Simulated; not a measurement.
# C2H6SZn: one molecule under many settings, part 2 of 2

Gaussian basis; the settings change from run to run. Earlier steps stand in the parts before.

### 6 B97M-V/aug-cc-pVDZ

Options: atoms shaken by 0.15 Å, density fitting with def2-universal-jkfit, the search for lower states set to light.

Input file in.yaml:

```yaml
crystal:
  periodic: [false, false, false]
  atoms:
    - {symbol: C, position_ang: [-0.912790, 1.787283, -1.210586]}
    - {symbol: S, position_ang: [0.688723, 1.625541, -0.163386]}
    - {symbol: Zn, position_ang: [0.893168, -0.312603, 0.612523]}
    - {symbol: C, position_ang: [0.650326, -1.960556, 1.051629]}
    - {symbol: H, position_ang: [-0.302699, 1.473374, -1.925844]}
    - {symbol: H, position_ang: [-1.474885, 2.003580, -0.621199]}
    - {symbol: H, position_ang: [-0.780283, 3.051362, -1.367497]}
    - {symbol: H, position_ang: [1.609213, -2.234090, 1.833320]}
    - {symbol: H, position_ang: [-0.413350, -2.427192, 1.717246]}
    - {symbol: H, position_ang: [0.425501, -2.725594, 0.216039]}
basis:
  gaussian: {orbitals: aug-cc-pVDZ, fitting: {mean_field: def2-universal-jkfit}}
hamiltonian: {xc: {name: B97M-V}}
scf: {lower_state_search: light}
```

On the command line:

```sh
> dft run in.yaml --threads 4 --pin off --events-out ev --progress --plain --max-ram 10444MiB
```

Output:

```text
Functional definition: B97M-V
  name "B97M-V"
  cite "Mardirossian & Head-Gordon, J. Chem. Phys. 142, 074111 (2015) doi:10.1063/1.4907719"
  cite "Becke, J. Chem. Phys. 107, 8554 (1997) doi:10.1063/1.475007"
  cite "Vydrov & Van Voorhis, J. Chem. Phys. 133, 244103 (2010) doi:10.1063/1.3521275"
  # Of w^i u^j: cxij and so on, Table III.
  parameter cx00 = 1.000
  parameter cx01 = 1.308
  parameter cx02 = 1.901
  parameter cx10 = 0.416
  parameter cx11 = 3.070
  parameter css00 = 1.000
  parameter css02 = -1.855
  parameter css10 = -5.668
  parameter css32 = -20.497
  parameter css42 = -20.364
  parameter cos00 = 1.000
  parameter cos01 = 1.573
  parameter cos03 = -6.298
  parameter cos10 = 2.535
  parameter cos32 = -6.427
  parameter b = 6.0
  parameter c = 0.01
  gx(w, u) = cx00 + cx01*u + cx02*u^2 + (cx10 + cx11*u)*w
  gss(w, u) = css00 + css02*u^2 + css10*w + (css32*w^3 + css42*w^4)*u^2
  gos(w, u) = cos00 + cos01*u + cos03*u^3 + cos10*w + cos32*w^3*u^2
  exchange = spin_sum(e_x_unif_s*gx(b97_w, b97_u_x))
  correlation = spin_sum(e_c_pw_mod_same_spin*gss(b97_w, b97_u_same))
      + integral(e_c_pw_mod_opposite_spin*gos(b97_w_opposite, b97_u_opposite)) + vv10(b, c)
650 factors; integrals over basis functions are off by at most 3.6e-1 eV
mean field evaluation 1: about -61393.1774 eV, gradient 9.1e1 eV
mean field evaluation 2: about -61355.3265 eV, gradient 1.6e2 eV
mean field evaluation 4: about -61410.2528 eV, gradient 1.7e1 eV
mean field evaluation 8: about -61410.7096 eV, gradient 1.1e-1 eV
mean field evaluation 16: about -61410.7103 eV, gradient 7.9e-5 eV
mean field -61410.71033345 eV, -2256.8019790798 hartree, gradient 2.6e-5 eV, S^2 0.000000; 0 other end points of the search recorded, 0 dependent functions left out
reference -61410.71048577 eV, -2256.8019846776 hartree; 32, 32 occupied and 154, 154 virtual orbitals, 650 factors
Total energy: -61410.71048577 eV, -2256.8019846776 hartree
```

Wall time 7.5 s (4 threads of Arm Neoverse V2, shared host); peak memory 0.35 GiB.

### 7 B97/cc-pVDZ

Input file in.yaml:

```yaml
crystal:
  periodic: [false, false, false]
  atoms:
    - {symbol: C, position_ang: [-0.661192, 1.983661, -1.134597]}
    - {symbol: S, position_ang: [0.817765, 1.780228, -0.085678]}
    - {symbol: Zn, position_ang: [0.661770, -0.297450, 0.534292]}
    - {symbol: C, position_ang: [0.549087, -2.144541, 1.102572]}
    - {symbol: H, position_ang: [-0.636741, 1.325152, -2.002019]}
    - {symbol: H, position_ang: [-1.581136, 1.820538, -0.574467]}
    - {symbol: H, position_ang: [-0.652990, 3.015076, -1.487065]}
    - {symbol: H, position_ang: [1.405899, -2.402726, 1.729022]}
    - {symbol: H, position_ang: [-0.361317, -2.316511, 1.680639]}
    - {symbol: H, position_ang: [0.542053, -2.814527, 0.240200]}
basis:
  gaussian: {orbitals: cc-pVDZ}
hamiltonian: {xc: {name: B97}}
```

Same command.

Output:

```text
Functional definition: B97
  name "B97"
  cite "Becke, J. Chem. Phys. 107, 8554 (1997) doi:10.1063/1.475007"
  parameter cx = 0.1943
  parameter cx0 = 0.8094
  parameter cx1 = 0.5073
  parameter cx2 = 0.7481
  parameter css0 = 0.1737
  parameter css1 = 2.3487
  parameter css2 = -2.4868
  parameter cos0 = 0.9454
  parameter cos1 = 0.7471
  parameter cos2 = -4.5961
  exchange = spin_sum(e_x_unif_s*poly(b97_u_x, cx0, cx1, cx2)) + cx*exact_x
  correlation = spin_sum(e_c_pw_same_spin*poly(b97_u_same, css0, css1, css2))
      + integral(e_c_pw_opposite_spin*poly(b97_u_opposite, cos0, cos1, cos2))
1192 factors; integrals over basis functions are off by at most 9.8e-4 eV
mean field evaluation 1: about -61414.6694 eV, gradient 6.7e1 eV
mean field evaluation 2: about -61403.6047 eV, gradient 1.1e2 eV
mean field evaluation 4: about -61424.3329 eV, gradient 5.6e0 eV
mean field evaluation 8: about -61424.5410 eV, gradient 5.9e-1 eV
mean field evaluation 16: about -61424.5423 eV, gradient 1.9e-4 eV
mean field -61424.54233004 eV, -2257.3102955786 hartree, gradient 7.3e-6 eV, S^2 0.000000; 0 other end points of the search recorded, 0 dependent functions left out
reference -61424.54235979 eV, -2257.3102966720 hartree; 32, 32 occupied and 87, 87 virtual orbitals, 1192 factors
Total energy: -61424.54235979 eV, -2257.3102966720 hartree
```

Wall time 3.9 s (4 threads of Arm Neoverse V2, shared host); peak memory 0.33 GiB.

### 8 PBEsol/pcseg-2

This run has D3(BJ) dispersion.

Edit in.yaml of step 7 so:

```diff
@@ -14,3 +14,3 @@
 basis:
-  gaussian: {orbitals: cc-pVDZ}
-hamiltonian: {xc: {name: B97}}
+  gaussian: {orbitals: pcseg-2}
+hamiltonian: {xc: {name: PBEsol}, dispersion: d3bj}
```

Launched as before.

Output:

```text
Functional definition: PBEsol
  name "PBEsol"
  cite "Perdew et al., Phys. Rev. Lett. 100, 136406 (2008) doi:10.1103/PhysRevLett.100.136406"
  cite "Perdew, Burke & Ernzerhof, Phys. Rev. Lett. 77, 3865 (1996) doi:10.1103/PhysRevLett.77.3865"
  parent pbesol
  exchange = pbesol_x
  correlation = pbesol_c
1335 factors; their error is unknown
mean field evaluation 1: about -61328.2470 eV, gradient 1.1e2 eV
mean field evaluation 2: about -61267.0262 eV, gradient 2.1e2 eV
mean field evaluation 4: about -61350.2876 eV, gradient 2.1e1 eV
mean field evaluation 8: about -61351.0223 eV, gradient 1.1e-1 eV
mean field evaluation 16: about -61350.9684 eV, gradient 4.8e-4 eV
mean field -61350.96839812 eV, -2254.6065034508 hartree, gradient 2.1e-5 eV, S^2 0.000000; 0 other end points of the search recorded, 0 dependent functions left out
reference -61350.96844934 eV, -2254.6065053334 hartree; 32, 32 occupied and 202, 202 virtual orbitals, 1335 factors
Total energy: -61351.04917579 eV, -2254.6094719756 hartree
```

Wall time 1.7 s (4 threads of Arm Neoverse V2, shared host); peak memory 0.28 GiB.

### 9 B97/ANO-RCC-VTZP

This run has density fitting with def2-universal-jkfit, the search for lower states set to off.

Edit in.yaml of step 8 so:

```diff
@@ -14,3 +14,5 @@
 basis:
-  gaussian: {orbitals: pcseg-2}
-hamiltonian: {xc: {name: PBEsol}, dispersion: d3bj}
+  gaussian: {orbitals: ANO-RCC-VTZP, fitting: {mean_field: def2-universal-jkfit}}
+hamiltonian: {xc: {name: B97}}
+scf: {lower_state_search: off}
+output: {forces: true}
```

The command is unchanged.

Output:

```text
Functional definition: B97
  name "B97"
  cite "Becke, J. Chem. Phys. 107, 8554 (1997) doi:10.1063/1.475007"
  parameter cx = 0.1943
  parameter cx0 = 0.8094
  parameter cx1 = 0.5073
  parameter cx2 = 0.7481
  parameter css0 = 0.1737
  parameter css1 = 2.3487
  parameter css2 = -2.4868
  parameter cos0 = 0.9454
  parameter cos1 = 0.7471
  parameter cos2 = -4.5961
  exchange = spin_sum(e_x_unif_s*poly(b97_u_x, cx0, cx1, cx2)) + cx*exact_x
  correlation = spin_sum(e_c_pw_same_spin*poly(b97_u_same, css0, css1, css2))
      + integral(e_c_pw_opposite_spin*poly(b97_u_opposite, cos0, cos1, cos2))
these checks for a lower state are left out or cut short: stability, starts, cluster_reference, orbital_swaps, neighbouring_geometries, increment
650 factors; integrals over basis functions are off by at most 5.1e-1 eV
mean field evaluation 1: about -61892.1478 eV, gradient 8.1e1 eV
mean field evaluation 2: about -61875.4441 eV, gradient 1.3e2 eV
mean field evaluation 4: about -61905.1075 eV, gradient 8.8e0 eV
mean field evaluation 8: about -61905.2112 eV, gradient 1.8e-1 eV
mean field evaluation 16: about -61905.2113 eV, gradient 1.2e-5 eV
mean field -61905.21128238 eV, -2274.9745537682 hartree, gradient 2.4e-6 eV, S^2 0.000000; 0 other end points of the search recorded, 0 dependent functions left out
the calculation of the forces begins
reference -61905.21132604 eV, -2274.9745553728 hartree; 32, 32 occupied and 205, 205 virtual orbitals, 650 factors
Total energy: -61905.21132604 eV, -2274.9745553728 hartree
Relativity: scalar
Atom 0 at    -0.661192     1.983661    -1.134597 Å, force    -0.310621     0.061235    -0.226697 eV/Å
Atom 1 at     0.817765     1.780228    -0.085678 Å, force     0.325969    -0.018732     0.222115 eV/Å
Atom 2 at     0.661770    -0.297450     0.534292 Å, force     0.005576    -0.013453     0.008390 eV/Å
Atom 3 at     0.549087    -2.144541     1.102572 Å, force    -0.000302    -0.010865     0.003598 eV/Å
Atom 4 at    -0.636741     1.325152    -2.002019 Å, force    -0.006223    -0.006082    -0.013917 eV/Å
Atom 5 at    -1.581136     1.820538    -0.574467 Å, force    -0.016340    -0.000731     0.001364 eV/Å
Atom 6 at    -0.652990     3.015076    -1.487065 Å, force    -0.000641     0.009956    -0.003927 eV/Å
Atom 7 at     1.405899    -2.402726     1.729022 Å, force     0.017522    -0.004926     0.012753 eV/Å
Atom 8 at    -0.361317    -2.316511     1.680639 Å, force    -0.016050    -0.003439     0.011872 eV/Å
Atom 9 at     0.542053    -2.814527     0.240200 Å, force     0.001113    -0.012962    -0.015551 eV/Å
Dipole moment:    -0.245072    -0.277000    -0.065704 e Å
Checks for a lower state left out: stability, starts, cluster_reference, orbital_swaps, neighbouring_geometries, increment
```

It took 7 s on 4 threads of Arm Neoverse V2, shared host; peak memory 0.62 GiB.

Largest force 0.395 eV/Å, dipole 1.80 D.

### 10 All runs side by side

```
              level  charge  multiplicity  geometry  functions  energy (eV)     time
 HSE06/ANO-RCC-VTZP      -1             2   relaxed        237   -61895.824  4.5 min
           HF/6-31G       1             2    scaled         72   -61325.084    4.1 s
r2SCAN/ANO-RCC-VTZP       1             2   relaxed        237   -61898.509     26 s
        RPBE/6-31G*       0             1   relaxed         97   -61415.856    0.9 s
 B97M-V/aug-cc-pVDZ       0             1    shaken        186   -61410.710    7.5 s
        B97/cc-pVDZ       0             1   relaxed        119   -61424.542    3.9 s
     PBEsol/pcseg-2       0             1   relaxed        234   -61351.049    1.7 s
   B97/ANO-RCC-VTZP       0             1   relaxed        237   -61905.211      7 s
```

### 11 Outcome

What follows sums up all 2 parts.

| quantity | value |
| --- | --- |
| runs | 8 |
| quickest | RPBE/6-31G*, 0.9 s |
| slowest | HSE06/ANO-RCC-VTZP, 4.5 min |
| spread of total energies, same state and geometry | 554.2 eV |
| dipole, same state and geometry | 1.80 to 2.01 D |

**Reading.** HSE06/ANO-RCC-VTZP took 303 times as long as RPBE/6-31G*. The jobs differ in tasks and options as well as level. The totals spread over 554 eV; they can't be compared across methods or bases. Some of these runs are scalar-relativistic and others not, which shifts the totals of all-electron atoms past neon by several eV an atom and more; core potentials, where a basis has them, take the core out of the total altogether. At the PBE0-D4/def2-TZVP geometry and in the same state, the sound runs without point charges leave forces up to 0.87 eV/Å (RPBE/6-31G*).
